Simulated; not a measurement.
# Zn3BAs: a trial structure relaxed, part 2 of 3

Where does this trial cell of Zn3BAs go when cell and atoms are let free?

DFT PBE, scalar-relativistic, plane waves, PAW. The steps go on from the part before.

## 4. Relaxation on the finer mesh

The end of the coarse run is made exact in the group found at a tolerance of 0.06 Å and reduced to its primitive cell.

File input.yaml:

```yaml
crystal:
  lattice:
    - [2.8347775523, -2.8647532933, 0.0]
    - [2.8347775523, 2.8647532933, 0.0]
    - [0.0, 0.0, 4.8499466194]
  atoms:
    - { symbol: Zn, position: [0.5, 0.0, 0.3672586331] }
    - { symbol: Zn, position: [0.0, 0.5, 0.6327413669] }
    - { symbol: Zn, position: [0.5, 0.5, 0.0] }
    - { symbol: B, position: [0.5, 0.5, 0.5] }
    - { symbol: As, position: [0.0, 0.0, 0.0] }
basis:
  ecutwfc: 420
kpoints:
  mp_grid: { grid: [10, 10, 8] }
hamiltonian:
  xc: pbe
scf:
  occupations: { method: gaussian, width: 0.1 }
output:
  forces: true
  stress: true
  eigenvalues: true
  write_density: true
  write_potential: true
  elf: true
  volumetric_format: npy
relax:
  adjacent_minimum: "off"
  f_tol: 0.01
  max_steps: 80
  cell: { stress_tol: 0.05 }
```

Run with:

```
> dft run input.yaml --threads 1 --pin off --max-ram 2560MiB --backend cpu --events-out ev --progress --plain --runs-dir out
```

What it wrote:

```text
Warning: RAYON_NUM_THREADS=1 ignored (pool sized by the plan → 1); use --threads N
Engine: dft, x86_64-unknown-linux-gnu
Pseudopotentials: kind: paw
Pseudopotential: Zn, paw, valence charge 12, recommended cutoff 420 eV (normal), Zn.paw
Pseudopotential: B, paw, valence charge 3, recommended cutoff 420 eV (normal), B.paw
Pseudopotential: As, paw, valence charge 15, recommended cutoff 420 eV (normal), As.paw
Functional definition: PBE
  parameter kappa = 0.804
  parameter beta = 0.06672455060314922
  exchange = pbe_x(kappa = kappa, mu = beta*pi^2/3)
  correlation = pbe_c(beta = beta)
Crystal: 5 atoms, lattice volume = 78.772 Å³
Basis set: ecut = 420 eV, 1549 PW (Γ), exchange–correlation on 54×54×72 points (8 copies of the dense FFT grid, shifted against one another)
Bands: 33, of which v1, the nominal top of the filled ones, is band 27 counted from 1 (26 counted from 0)
Symmetry: 4 space group operations
Space group: C222 (ITA 21), of the structure as read, at distance tolerance 4.3e-5 Å
k-points: 155 of 800 (time reversal used)
Non-local potential: Zn, projectors of the file, l = 0: 2, l = 1: 2, l = 2: 3, l = 3: 1
Non-local potential: B, projectors of the file, l = 0: 2, l = 1: 2, l = 2: 1
Non-local potential: As, projectors of the file, l = 0: 2, l = 1: 2, l = 2: 3, l = 3: 1
PAW form: soft (Blöchl's): semilocal exchange-correlation on the pseudo side does not see the compensation charge
PAW one-centre angular grid: Zn, 590 points (default); XC on 64 Gauss nodes
PAW one-centre angular grid: B, 110 points (default); XC on 64 Gauss nodes
PAW one-centre angular grid: As, 590 points (default); XC on 64 Gauss nodes
Initial density: superposition of atomic densities (neutral atoms: chi_scale 0, normalization atom), corrected by the library's trained network
Initial wavefunctions: pseudopotential atomic-orbital guess
Functional: x = pbe(κ = 0.804, μ = 0.2195149727645171), c = pbe(β = 0.06672455060314922)
SCF iter   1: F=—  HF=-14967.398462 eV  |F-HF|=—  |Δ(HF+E_count)|=         —  Δρ=2.39e-3  dr2=5.93e-3  ethr=1.77e-3  ⟨swp⟩=5.7  Hψ=22470  notcnv=0  defer=9
preconditioner: auto → Kerker (q_TF=auto, 2.562 Å⁻¹)  [metal: Δε(μ)=0.023 eV  Ē_g=10.192 eV  σ=0.100 eV  W_gap=0.13  n_scr=22 (ndim 8)  ℏωp=27.8 eV  f_vac=0.000  D(μ)=2.00/eV (n_scr^D=14)]
SCF iter   2: F=—  HF=-14967.397384 eV  |F-HF|=—  |Δ(HF+E_count)|=   1.08e-3  Δρ=1.48e-3  dr2=2.08e-3  ethr=1.10e-5  ⟨swp⟩=1.8  Hψ=8426  notcnv=0  defer=14
SCF iter   3: F=—  HF=-14967.397200 eV  |F-HF|=—  |Δ(HF+E_count)|=   1.84e-4  Δρ=1.03e-3  dr2=6.49e-4  ethr=3.85e-6  ⟨swp⟩=2.0  Hψ=8334  notcnv=0  defer=14
SCF iter   4: F=—  HF=-14967.396850 eV  |F-HF|=—  |Δ(HF+E_count)|=   3.50e-4  Δρ=2.32e-4  dr2=3.12e-5  ethr=1.20e-6  ⟨swp⟩=2.0  Hψ=8201  notcnv=0  defer=14
SCF iter   5: F=—  HF=-14967.396857 eV  |F-HF|=—  |Δ(HF+E_count)|=   7.15e-6  Δρ=9.15e-5  dr2=7.46e-6  ethr=5.78e-8  ⟨swp⟩=2.0  Hψ=9091  notcnv=0  defer=14
SCF iter   6: F=—  HF=-14967.396857 eV  |F-HF|=—  |Δ(HF+E_count)|=   6.05e-7  Δρ=5.92e-5  dr2=1.85e-6  ethr=1.38e-8  ⟨swp⟩=2.0  Hψ=9131  notcnv=0  defer=14
SCF iter   7: F=—  HF=-14967.396856 eV  |F-HF|=—  |Δ(HF+E_count)|=   9.10e-7  Δρ=2.22e-5  dr2=4.21e-7  ethr=3.42e-9  ⟨swp⟩=2.0  Hψ=9020  notcnv=0  defer=14
SCF iter   8: F=—  HF=-14967.396856 eV  |F-HF|=—  |Δ(HF+E_count)|=   4.12e-8  Δρ=1.32e-5  dr2=1.42e-7  ethr=1.85e-10  ⟨swp⟩=12.1  Hψ=40461  notcnv=0
SCF iter   9: F=-14967.396856 eV  HF=-14967.396856 eV  |F-HF|=8.82e-10  |Δ(HF+E_count)|=  7.35e-10  Δρ=3.65e-6  dr2=1.58e-8  ethr=1.85e-10  ⟨swp⟩=8.5  Hψ=32747  notcnv=0
SCF 1 converged in 9 iterations: F = -14967.396856 eV  dr2 = 1.58e-8
relax step   1: F+E_penalty+E_count = -14967.39685572 eV  Δ(F+E_penalty+E_count) = +0.000e0 eV  max|allowed force component| = 7.785e-2 eV/Å  Δτ_max = 0.0000 Å  P = -0.092 GPa  Ω = 78.772 Å³  (9 SCF iters, dr2 threshold 1.00e-7 eV, accepted)
Crystal: 5 atoms, lattice volume = 78.714 Å³
Initial density: handed on by an earlier stage of this run
Initial wavefunctions: those handed on with the density
iter 1 solved again at ethr=4.98e-7 eV; its pass at ethr=3.10e-3 eV (dr2=2.69e-4 eV) is discarded
SCF iter   1: F=—  HF=-14967.398017 eV  |F-HF|=—  |Δ(HF+E_count)|=         —  Δρ=4.58e-4  dr2=2.88e-4  ethr=4.98e-7  ⟨swp⟩=2.0  Hψ=21838  notcnv=0
preconditioner: auto → Kerker (q_TF=auto, 2.562 Å⁻¹)  [metal: Δε(μ)=0.013 eV  Ē_g=10.163 eV  σ=0.100 eV  W_gap=0.07  n_scr=22 (ndim 8)  ℏωp=27.8 eV  f_vac=0.000  D(μ)=2.01/eV (n_scr^D=14)]
SCF iter   2: F=—  HF=-14967.397978 eV  |F-HF|=—  |Δ(HF+E_count)|=   3.86e-5  Δρ=2.13e-4  dr2=5.05e-5  ethr=4.98e-7  ⟨swp⟩=1.9  Hψ=5438  notcnv=0
SCF iter   3: F=—  HF=-14967.397970 eV  |F-HF|=—  |Δ(HF+E_count)|=   7.69e-6  Δρ=5.03e-5  dr2=1.52e-6  ethr=9.34e-8  ⟨swp⟩=2.0  Hψ=7345  notcnv=0
SCF iter   4: F=—  HF=-14967.397970 eV  |F-HF|=—  |Δ(HF+E_count)|=   1.11e-7  Δρ=2.96e-5  dr2=3.98e-7  ethr=7.02e-10  ⟨swp⟩=10.3  Hψ=47106  notcnv=0
SCF iter   5: F=-14967.397970 eV  HF=-14967.397970 eV  |F-HF|=6.20e-8  |Δ(HF+E_count)|=   1.28e-7  Δρ=9.46e-6  dr2=5.54e-8  ethr=7.02e-10  ⟨swp⟩=9.7  Hψ=39145  notcnv=0
SCF 2 converged in 5 iterations: F = -14967.397970 eV  dr2 = 5.54e-8
  Residual-converged pass: ⟨swp⟩=1.1  Hψ=5748  notcnv=0  max |occ|·‖R‖ = 7.1e-9 eV (tolerance 1.0e-8 eV)  dr2=5.54e-8  dr2_onsite=4.35e-8  max |Δocc| = 3.9e-11
relax step   2: F+E_penalty+E_count = -14967.39797018 eV  Δ(F+E_penalty+E_count) = -1.114e-3 eV  max|allowed force component| = 5.238e-2 eV/Å  Δτ_max = 0.0080 Å  P = -0.047 GPa  Ω = 78.714 Å³  energy of the carried Pulay correction = +4.019e-5 eV  (5 SCF iters, dr2 threshold 3.79e-7 eV, accepted)
Crystal: 5 atoms, lattice volume = 78.725 Å³
Basis set: ecut = 420 eV, 1541 PW (Γ), exchange–correlation on 54×54×72 points (8 copies of the dense FFT grid, shifted against one another)
iter 1 solved again at ethr=1.40e-6 eV; its pass at ethr=3.10e-3 eV (dr2=7.58e-4 eV) is discarded
SCF iter   1: F=—  HF=-14967.399084 eV  |F-HF|=—  |Δ(HF+E_count)|=         —  Δρ=8.76e-4  dr2=8.27e-4  ethr=1.40e-6  ⟨swp⟩=2.1  Hψ=23145  notcnv=0
preconditioner: auto → Kerker (q_TF=auto, 2.562 Å⁻¹)  [metal: Δε(μ)=0.009 eV  Ē_g=10.156 eV  σ=0.100 eV  W_gap=0.05  n_scr=22 (ndim 8)  ℏωp=27.8 eV  f_vac=0.000  D(μ)=2.00/eV (n_scr^D=14)]
SCF iter   2: F=—  HF=-14967.398960 eV  |F-HF|=—  |Δ(HF+E_count)|=   1.23e-4  Δρ=4.32e-4  dr2=1.60e-4  ethr=1.40e-6  ⟨swp⟩=1.9  Hψ=5410  notcnv=0
SCF iter   3: F=—  HF=-14967.398947 eV  |F-HF|=—  |Δ(HF+E_count)|=   1.33e-5  Δρ=1.59e-4  dr2=1.36e-5  ethr=2.95e-7  ⟨swp⟩=2.5  Hψ=8897  notcnv=0
SCF iter   4: F=—  HF=-14967.398943 eV  |F-HF|=—  |Δ(HF+E_count)|=   4.39e-6  Δρ=7.09e-5  dr2=2.78e-6  ethr=2.51e-8  ⟨swp⟩=2.0  Hψ=8388  notcnv=0
SCF iter   5: F=—  HF=-14967.398942 eV  |F-HF|=—  |Δ(HF+E_count)|=   3.77e-7  Δρ=1.90e-5  dr2=3.32e-7  ethr=5.15e-9  ⟨swp⟩=2.1  Hψ=8749  notcnv=0
SCF iter   6: F=-14967.398942 eV  HF=-14967.398942 eV  |F-HF|=1.51e-8  |Δ(HF+E_count)|=   5.93e-8  Δρ=9.77e-6  dr2=5.41e-8  ethr=3.18e-10  ⟨swp⟩=8.1  Hψ=34423  notcnv=0
SCF 3 converged in 6 iterations: F = -14967.398942 eV  dr2 = 5.41e-8
relax step   3: F+E_penalty+E_count = -14967.39894218 eV  Δ(F+E_penalty+E_count) = -9.720e-4 eV  max|allowed force component| = 2.383e-5 eV/Å  Δτ_max = 0.0161 Å  P = -0.053 GPa  Ω = 78.725 Å³  energy of the carried Pulay correction = +3.219e-5 eV  (6 SCF iters, dr2 threshold 1.71e-7 eV, accepted)
Crystal: 5 atoms, lattice volume = 78.592 Å³
iter 1 solved again at ethr=1.83e-7 eV; its pass at ethr=3.10e-3 eV (dr2=9.86e-5 eV) is discarded
SCF iter   1: F=—  HF=-14967.399043 eV  |F-HF|=—  |Δ(HF+E_count)|=         —  Δρ=2.56e-4  dr2=9.95e-5  ethr=1.83e-7  ⟨swp⟩=2.2  Hψ=22475  notcnv=0
preconditioner: auto → Kerker (q_TF=auto, 2.563 Å⁻¹)  [metal: Δε(μ)=0.008 eV  Ē_g=10.162 eV  σ=0.100 eV  W_gap=0.04  n_scr=22 (ndim 8)  ℏωp=27.8 eV  f_vac=0.000  D(μ)=1.99/eV (n_scr^D=14)]
SCF iter   2: F=—  HF=-14967.399030 eV  |F-HF|=—  |Δ(HF+E_count)|=   1.28e-5  Δρ=8.35e-5  dr2=1.55e-5  ethr=1.83e-7  ⟨swp⟩=2.7  Hψ=7883  notcnv=0
SCF iter   3: F=—  HF=-14967.399025 eV  |F-HF|=—  |Δ(HF+E_count)|=   4.82e-6  Δρ=6.96e-5  dr2=2.79e-6  ethr=2.88e-8  ⟨swp⟩=2.0  Hψ=8259  notcnv=0
SCF iter   4: F=—  HF=-14967.399024 eV  |F-HF|=—  |Δ(HF+E_count)|=   1.03e-6  Δρ=1.81e-5  dr2=2.77e-7  ethr=5.16e-9  ⟨swp⟩=2.0  Hψ=8269  notcnv=0
SCF iter   5: F=—  HF=-14967.399024 eV  |F-HF|=—  |Δ(HF+E_count)|=   1.41e-8  Δρ=7.60e-6  dr2=3.87e-8  ethr=5.13e-10  ⟨swp⟩=2.6  Hψ=9401  notcnv=0
SCF iter   6: F=-14967.399024 eV  HF=-14967.399024 eV  |F-HF|=1.43e-8  |Δ(HF+E_count)|=   2.42e-9  Δρ=4.18e-6  dr2=1.41e-8  ethr=3.30e-11  ⟨swp⟩=7.6  Hψ=31679  notcnv=0
SCF 4 converged in 6 iterations: F = -14967.399024 eV  dr2 = 1.41e-8
relax step   4: F+E_penalty+E_count = -14967.39902401 eV  Δ(F+E_penalty+E_count) = -8.183e-5 eV  max|allowed force component| = 1.448e-4 eV/Å  Δτ_max = 0.0001 Å  P = +0.097 GPa  Ω = 78.592 Å³  energy of the carried Pulay correction = +1.235e-4 eV  (6 SCF iters, dr2 threshold 1.78e-8 eV, rejected (line search))
Crystal: 5 atoms, lattice volume = 78.684 Å³
iter 1 solved again at ethr=8.43e-8 eV; its pass at ethr=3.10e-3 eV (dr2=4.55e-5 eV) is discarded
SCF iter   1: F=—  HF=-14967.398990 eV  |F-HF|=—  |Δ(HF+E_count)|=         —  Δρ=1.70e-4  dr2=4.50e-5  ethr=8.43e-8  ⟨swp⟩=2.3  Hψ=22497  notcnv=0
preconditioner: auto → Kerker (q_TF=auto, 2.562 Å⁻¹)  [metal: Δε(μ)=0.015 eV  Ē_g=10.160 eV  σ=0.100 eV  W_gap=0.09  n_scr=22 (ndim 8)  ℏωp=27.8 eV  f_vac=0.000  D(μ)=1.99/eV (n_scr^D=14)]
SCF iter   2: F=—  HF=-14967.398989 eV  |F-HF|=—  |Δ(HF+E_count)|=   6.17e-7  Δρ=5.41e-5  dr2=6.85e-6  ethr=8.33e-8  ⟨swp⟩=2.7  Hψ=7989  notcnv=0
SCF iter   3: F=—  HF=-14967.398985 eV  |F-HF|=—  |Δ(HF+E_count)|=   3.73e-6  Δρ=4.43e-5  dr2=1.15e-6  ethr=1.27e-8  ⟨swp⟩=2.0  Hψ=8286  notcnv=0
SCF iter   4: F=—  HF=-14967.398986 eV  |F-HF|=—  |Δ(HF+E_count)|=   8.49e-7  Δρ=1.12e-5  dr2=1.06e-7  ethr=2.13e-9  ⟨swp⟩=2.0  Hψ=8282  notcnv=0
SCF iter   5: F=—  HF=-14967.398986 eV  |F-HF|=—  |Δ(HF+E_count)|=   6.00e-9  Δρ=4.86e-6  dr2=1.60e-8  ethr=1.96e-10  ⟨swp⟩=2.1  Hψ=8490  notcnv=0
SCF iter   6: F=—  HF=-14967.398986 eV  |F-HF|=—  |Δ(HF+E_count)|=  5.48e-10  Δρ=2.75e-6  dr2=5.95e-9  ethr=2.96e-11  ⟨swp⟩=2.0  Hψ=9270  notcnv=0
SCF iter   7: F=—  HF=-14967.398986 eV  |F-HF|=—  |Δ(HF+E_count)|=   1.13e-9  Δρ=1.43e-6  dr2=1.32e-9  ethr=1.10e-11  ⟨swp⟩=2.0  Hψ=8323  notcnv=0
SCF iter   8: F=—  HF=-14967.398986 eV  |F-HF|=—  |Δ(HF+E_count)|=  2.07e-10  Δρ=6.55e-7  dr2=2.65e-10  ethr=2.44e-12  ⟨swp⟩=2.0  Hψ=8878  notcnv=0
SCF iter   9: F=-14967.398986 eV  HF=-14967.398986 eV  |F-HF|=0.00e0  |Δ(HF+E_count)|=  1.69e-10  Δρ=1.20e-7  dr2=1.39e-11  ethr=1.00e-12  ⟨swp⟩=4.3  Hψ=27478  notcnv=0
SCF 5 converged in 9 iterations: F = -14967.398986 eV  dr2 = 1.39e-11
relax step   5: F+E_penalty+E_count = -14967.39898601 eV  Δ(F+E_penalty+E_count) = -4.383e-5 eV  max|allowed force component| = 1.748e-4 eV/Å  Δτ_max = 0.0000 Å  P = -0.004 GPa  Ω = 78.684 Å³  energy of the carried Pulay correction = +6.010e-5 eV  (9 SCF iters, accepted)
Initial wavefunctions: pseudopotential atomic-orbital guess (no wavefunctions were taken with the density)
iter 1 solved again at ethr=4.52e-8 eV; its pass at ethr=3.10e-3 eV (dr2=2.44e-5 eV) is discarded
SCF iter   1: F=—  HF=-14967.398814 eV  |F-HF|=—  |Δ(HF+E_count)|=         —  Δρ=1.24e-4  dr2=2.54e-7  ethr=4.52e-8  ⟨swp⟩=2.8  Hψ=33688  notcnv=0
preconditioner: auto → Kerker (q_TF=auto, 2.562 Å⁻¹)  [metal: Δε(μ)=0.013 eV  Ē_g=10.158 eV  σ=0.100 eV  W_gap=0.07  n_scr=22 (ndim 8)  ℏωp=27.8 eV  f_vac=0.000  D(μ)=1.99/eV (n_scr^D=14)]
SCF iter   2: F=—  HF=-14967.398893 eV  |F-HF|=—  |Δ(HF+E_count)|=   7.91e-5  Δρ=6.33e-5  dr2=7.25e-8  ethr=4.71e-10  ⟨swp⟩=2.0  Hψ=8394  notcnv=0
SCF iter   3: F=—  HF=-14967.398918 eV  |F-HF|=—  |Δ(HF+E_count)|=   2.46e-5  Δρ=8.09e-6  dr2=1.56e-8  ethr=1.34e-10  ⟨swp⟩=2.0  Hψ=7926  notcnv=0
SCF iter   4: F=—  HF=-14967.398918 eV  |F-HF|=—  |Δ(HF+E_count)|=   1.49e-7  Δρ=2.88e-7  dr2=5.48e-11  ethr=2.88e-11  ⟨swp⟩=2.0  Hψ=8316  notcnv=0
SCF iter   5: F=-14967.398918 eV  HF=-14967.398918 eV  |F-HF|=2.00e-11  |Δ(HF+E_count)|=  9.09e-12  Δρ=1.85e-7  dr2=2.09e-11  ethr=1.00e-12  ⟨swp⟩=6.2  Hψ=25189  notcnv=0
SCF 6 converged in 5 iterations: F = -14967.398918 eV  dr2 = 2.09e-11
relax step   6: F+E_penalty+E_count = -14967.39891780 eV  Δ(F+E_penalty+E_count) = +6.821e-5 eV  max|allowed force component| = 1.986e-4 eV/Å  Δτ_max = 0.0000 Å  P = -0.003 GPa  Ω = 78.684 Å³  stress off target by 2.51e-2 GPa  SCF on the basis re-selected at this cell (its energy is not comparable with the rows above)  (5 SCF iters)
basis re-selected at this cell: Δ(F+E_penalty+E_count) = +6.821e-5 eV, ΔP = +0.001 GPa vs the last step (what re-selecting the basis moved, of the pressure what is left beyond the Pulay correction that the steps carried, after the strain that the cell walked since its last selection, with what the two solves' SCF thresholds leave and, on support functions, any second-order correction that the steps lacked; it is no measure of the basis error at this ecutwfc). This SCF's stress stands 2.51e-2 GPa from its target on what of the cell is left free (relax.cell.stress_tol is 5.00e-2 GPa) and its largest allowed force component is 1.99e-4 eV/Å (relax.f_tol is 1.00e-2 eV/Å): within both
SCF converged after 5 iterations
Free energy (F): -14967.398918 eV
Harris-Foulkes:  -14967.398918 eV  (|F-HF|=2.00e-11)
Internal energy: -14967.388979 eV  (E = F + TS)
E sigma→0 (E₀):  -14967.393949 eV
Entropy (-TS):   -0.009938 eV (-1.988 meV/atom)
Fermi energy:    9.412667 eV
--- Per-component energies (eV) ---
  E_band       = -119.780653
  E_kinetic    = 539.376029
  E_local      = -6640.582168  (includes V_loc(G=0)·N_el)
  E_nonlocal   = 1173.395175
  E_hartree    = 3012.528395
  E_xc         = -522.771639
  E_vxc        = -272.969897  (∫ρ·V_xc dr)
  E_paw        = -7387.145328  (= ΣΔE_a)
  E_vpaw       = -944.055756  (= ΣTr[D̂ρ^β])
  E_aug_tail   = -0.001068  (compensation charges beyond the density's cutoff)
  E_ewald      = -5142.188375
  E_smearing   = -0.009938  (= −TS)
  E_closure    = 0.000000  (closes the sum)
  Σ components = -14967.398918   (vs F -14967.398918, Δ=0.00e0)
--- Forces (eV/Å), atoms counted from 1 ---
  atom   1  Zn     0.00000000     0.00000000    -0.00019862
  atom   2  Zn     0.00000000     0.00000000     0.00019862
  atom   3  Zn     0.00000000     0.00000000     0.00000000
  atom   4  B      0.00000000     0.00000000     0.00000000
  atom   5  As     0.00000000     0.00000000     0.00000000
  max |Σ_I F_I| component: 6.94e-18 eV/Å
--- Stress (GPa, compression-positive) ---
        0.006221       0.000000       0.000000
        0.000000      -0.025072       0.000000
        0.000000       0.000000       0.009063
  P = ⅓ Tr σ = -0.0033 GPa (-0.033 kbar)
--- Band table (eV; the first three rows and the last of 155) ---
  k-point 0: bands = ["-26.0552", "-26.0548", "-26.0389", "-26.0366", "-26.0311", "-2.6394", "0.3091", "2.0610", "2.0616", "2.0898", "2.2224", "2.2973", "2.4198", "2.4581", "2.4626", "2.5559", "2.6527", "2.6859", "2.7928", "2.7982", "2.8019", "4.0626", "5.0954", "6.7427", "6.7850", "8.7992", "10.3504", "10.3774", "10.7052", "11.5427", "13.3732", "16.1589", "16.2191"]
  k-point 1: bands = ["-26.0552", "-26.0548", "-26.0389", "-26.0367", "-26.0311", "-2.5818", "0.2825", "2.0720", "2.0731", "2.0944", "2.2264", "2.2316", "2.4370", "2.4572", "2.4614", "2.5390", "2.6309", "2.6932", "2.7623", "2.7674", "2.8096", "3.6056", "5.5759", "6.8582", "6.9009", "8.9323", "10.1753", "10.1981", "10.5734", "11.6465", "13.7640", "15.5695", "16.0971"]
  k-point 2: bands = ["-26.0552", "-26.0548", "-26.0389", "-26.0367", "-26.0311", "-2.4265", "0.1845", "2.0306", "2.1021", "2.1039", "2.1417", "2.2574", "2.4222", "2.4569", "2.4601", "2.4970", "2.5789", "2.6856", "2.6896", "2.7079", "2.8257", "3.1060", "6.1683", "7.1858", "7.2304", "9.0366", "9.7056", "9.7248", "10.7339", "12.0037", "14.2244", "14.7890", "16.1358"]
  k-point 154: bands = ["-26.0554", "-26.0534", "-26.0392", "-26.0369", "-26.0304", "-1.0902", "1.7559", "1.7948", "1.8021", "1.9657", "2.4084", "2.4289", "2.4293", "2.4621", "2.4961", "2.5299", "2.5400", "2.6292", "2.7276", "2.7280", "3.0670", "3.4254", "4.6608", "4.6644", "5.7902", "6.3246", "6.6961", "6.7564", "14.2990", "15.6092", "16.2876", "16.3205", "17.5757"]
--- Relaxed structure (5 steps of the walk, 4 accepted, 1 SCFs on fresh bases) ---
  F+E_penalty+E_count = -14967.39891780 eV   max|allowed force component| = 1.986e-4 eV/Å   (the final SCF, on the basis selected at the relaxed cell)
  cell:  # Å, volume = 78.6845 Å³
    - [2.8329172390138253, -2.8579155786166885, 0.0]
    - [2.8329172390138253, 2.8579155786166885, 0.0]
    - [0.0, 0.0, 4.8593243332150795]
  atoms:
    - { symbol: Zn, position: [0.5, 0.0, 0.37222938835977737] }
    - { symbol: Zn, position: [0.0, 0.5, 0.6277706116402227] }
    - { symbol: Zn, position: [0.5, 0.5, 0.0] }
    - { symbol: B, position: [0.5, 0.5, 0.5] }
    - { symbol: As, position: [-8.421331667023885e-36, 5.0243632826357855e-36, 0.0] }
```

Run time: 9.2 min. Hardware: 1 thread of Intel Xeon at 2.50GHz (Skylake/Cascade Lake), shared host; peak memory 0.62 GiB.

Step by step:

```csv
step,energy from step 1 (eV/cell),largest force component (eV/Å),pressure (GPa),volume (Å³)
1,0.0000,0.0779,-0.09,78.77
2,-0.0011,0.0524,-0.05,78.71
3,-0.0021,0.0000,-0.05,78.73
4,-0.0022,0.0001,0.10,78.59
5,-0.0021,0.0002,0.00,78.68
6,-0.0021,0.0002,0.00,78.68
```

Step 1 is the start. Step 6 repeats the geometry before it on a plane-wave basis chosen anew for that cell, so its energy need not be comparable with the rows above. Step 4 was tried and not accepted.

Lengths and angles in the start's conventional setting:

|  | before | after | change |
| --- | --- | --- | --- |
| a (Å) | 5.670 | 5.666 | -0.1 % |
| b (Å) | 5.730 | 5.716 | -0.2 % |
| c (Å) | 4.850 | 4.859 | +0.2 % |
| volume (Å³/atom) | 15.75 | 15.74 | -0.1 % |
| shortest distance (Å) | 2.115 | 2.106 | -0.5 % |
| space group (0.01 Å) | C222 | C222 | same |

Forces and stress were held to the start's 4 operations: a distortion of lower symmetry was not tested.

The maps below are laid out on this run's own conventional cell (a, b, c = 5.666, 5.716, 4.859 Å).

Density in a lattice plane of the grid's cell (edges 5.67 and 4.86 Å, at 0.000 of the third edge), which holds Zn and B and As.

Ten even steps from ' ' (0.04 e/Å³) to '@' (39.72 e/Å³):
```
++--..                --++--                ..--
..                                              
                                                
                                                
                                                
                                                
                                                
                                                
                                                
                                                
                                                
                                                
                                                
                                                
                                                
..                                              
++--..                --++--                ..--
%%++::              ..**@@**..              ::++
```
Columns run along the first of these edges and rows up along the second, over one cell in 24 and 18 even steps from the bottom left corner. Atoms in the plane (fractional): Zn at (0.50, 0.00), B at (0.50, 0.50), As at (0.00, 0.00).

ELF in the same plane.

Ten even steps from ' ' (0.00) to '@' (0.73):
```
----**%%%%##++--::::          ::::--++##%%%%**--
**##%%%%%%##==--::::..      ..::::--==##%%%%%%##
%%@@@@%%##++==--::::::::::::::::::--==++##%%@@@@
@@%%%%##++==--------------------------==++##%%%%
####**==--::----==++**********++==----::--==**##
------::::::--++**##%%%%%%%%%%##**++--::::::----
........::--==**%%@@%%**==**%%@@%%**==--::......
    ....::--++##@@@@**::  ::**@@@@##++--::....  
    ....::--++%%@@@@++      ++@@@@%%++--::....  
    ....::--++##@@@@**::  ::**@@@@##++--::....  
........::--==**%%@@%%**==**%%@@%%**==--::......
------::::::--++**##%%%%%%%%%%##**++--::::::----
####**==--::----==++**********++==----::--==**##
@@%%%%##++==--------------------------==++##%%%%
%%@@@@%%##++==--::::::::::::::::::--==++##%%@@@@
**##%%%%%%##==--::::..      ..::::--==##%%%%%%##
----**%%%%##++--::::          ::::--++##%%%%**--
++--++%%%%##++--::..          ..::--++##%%%%++--
```
Columns run along the first of these edges and rows up along the second, over one cell in 24 and 18 even steps from the bottom left corner. Atoms in the plane (fractional): Zn at (0.50, 0.00), B at (0.50, 0.50), As at (0.00, 0.00).

Both are smooth fields of the valence electrons: close to the nuclei they are not physical.

The highest ELF values outside the cores: 0.79 on the B–Zn line, 0.7 Å from B; 0.68 in the shell around As, 0.9 Å from As.

(Continued in part 3 of 3.)
